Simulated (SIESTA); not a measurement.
MgSi:

```
Si Mg
1.0
     2.90839    0.00000    0.00000
     0.00000    2.90839    0.00000
     0.00000    0.00000    4.10343
Si Mg
1 1
Direct
  0.50000 0.50000 0.50000
  0.00000 0.00000 0.00000
```

The cell comes from a database or a generator and needn't be the stable form of this composition.

- Program: SIESTA 5.4.2
- Task: single point
- Functional: PBE
- Potentials or basis: PseudoDojo 0.4 standard (PBE files)
- Basis: DZP (energy shift 0.003 Ry; two zetas on semicore shells)
- Grid cutoff: 800 Ry
- Energy shift: 0.003 Ry
- k mesh: 9 × 9 × 7
- Occupations: fermi-dirac, width 0.05 eV
- Spin: no spin polarisation

On this cell: pressure 2.5 GPa; largest force under 0.003 eV/Å; band gap on the k mesh none (metal or under the smearing width).

The same run follows on a disturbed copy (atoms moved at random, drawn with an rms of 0.05 Å):

```
Si Mg
1.0
     2.90839    0.00000    0.00000
     0.00000    2.90839    0.00000
     0.00000    0.00000    4.10343
Si Mg
1 1
Direct
  0.50647 0.48044 0.48810
  0.99561 0.00805 0.00308
```

Question: What changes?

Answer: The energy (extrapolated to zero smearing) moves by +7.8 meV/atom; pressure 2.7 GPa; largest force 0.325 eV/Å; band gap on the k mesh none (metal or under the smearing width).

Forces on the atoms (eV/Å):
```
Si  -0.064  0.155  0.272
Mg   0.069 -0.158 -0.276
```

Stress tensor (GPa, compression positive):
```
 4.96 -0.06 -0.10
-0.06  4.89  0.27
-0.10  0.27 -1.82
```

Caveats: the basis of atomic orbitals isn't converged, which shifts pressures, moduli and gaps.

Of two timed runs behind this (PBE single point; inputs of 2 atoms), the shorter needed 36 s of wall time and the longer 40 s, on one thread of Intel Xeon 6975P-C (Granite Rapids). Launch command of the longer: `siesta MgSi.fdf > MgSi.out 2>&1`. The hosts were shared with other jobs.
